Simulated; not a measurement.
Debugging a frozen displacement of one atom of ZrB, space group Fm-3m (Python API).

Script `run_push.py`:
```python
# -*- coding: utf-8 -*-
import dft as az
import numpy as np

SETTINGS = {
    "cutoff_ev": 470,
    "kspacing": 0.22,
    "functional": "pbe",
}


def main():
    vectors = np.array([
        [0.0, 2.456321, 2.456321],
        [2.456321, 0.0, 2.456321],
        [2.456321, 2.456321, 0.0],
    ])
    cell = (
        az.Lattice.of(vectors)
        .atom("Zr", (0.5, 0.5, 0.5))
        .atom("B", (0.0, 0.0, 0.0))
    )

    inverse = np.linalg.inv(np.array(cell.lattice.vectors))
    home = np.array(cell.sites[1].position)
    values = np.linspace(-0.05, 0.05, 5)
    energies, pulls = [], []
    for shift in values:
        moved = cell.move(1, to=home + shift * inverse[2])
        setup = moved.calculation()
        setup = setup.basis(SETTINGS["cutoff_ev"])
        setup = setup.kpoints(spacing=SETTINGS["kspacing"])
        setup = setup.occupations(az.OccupationsMethod.FERMI_DIRAC)
        setup = setup.functional(SETTINGS["functional"])
        setup = setup.forces()
        data = setup.run().report
        energies.append(data["free_energy"])
        pulls.append(data["forces_ev_ang"][1][2])

    print("shift (A)   dE (eV)   force along z (eV/A)")
    for shift, e, f in zip(values, energies, pulls):
        print(f"{shift:8.3f} {e - energies[2]:10.5f} {f:12.4f}")
    print(f"stiffness from energies {2 * np.polyfit(values, energies, 2)[0]:.3f}, from forces {-np.polyfit(values, pulls, 1)[0]:.3f} eV/A^2")


if __name__ == "__main__":
    main()
```

```console
$ python run_push.py
Traceback (most recent call last):
  File "run_push.py", line 47, in <module>
    main()
    ~~~~^^
  File "run_push.py", line 37, in main
    energies.append(data["free_energy"])
                    ~~~~^^^^^^^^^^^^^^^
KeyError: 'free_energy'
```

Find the fault and give the corrected script.

The fault: the report has no such key (the free energy stands under free_energy_ev). The change:

```diff
--- before
+++ after
@@ -36,3 +36,3 @@
         data = setup.run().report
-        energies.append(data["free_energy"])
+        energies.append(data["free_energy_ev"])
         pulls.append(data["forces_ev_ang"][1][2])
```

The mended script runs so:

```console
$ python run_push.py
shift (A)   dE (eV)   force along z (eV/A)
  -0.050    0.00810       0.3252
  -0.025    0.00202       0.1615
   0.000    0.00000      -0.0000
   0.025    0.00202      -0.1615
   0.050    0.00810      -0.3252
stiffness from energies 6.481, from forces 6.496 eV/A^2
```

Notes:
- The run is spin-unpolarised.
- The mesh is modest for a metal, so energies can be off by several to tens of meV an atom and pressures by half a GPa or more; differences at equal mesh fare better.
- In a metal a curvature from energy changes of a few meV or less hangs on mesh and smearing, in size and even in sign.
- The structure comes from a database of computed cells and needn't be a stable or known phase.
- Hardware and time: 18 s on 1 thread of Arm Neoverse V1, on a shared host, peak memory 0.42 GiB.
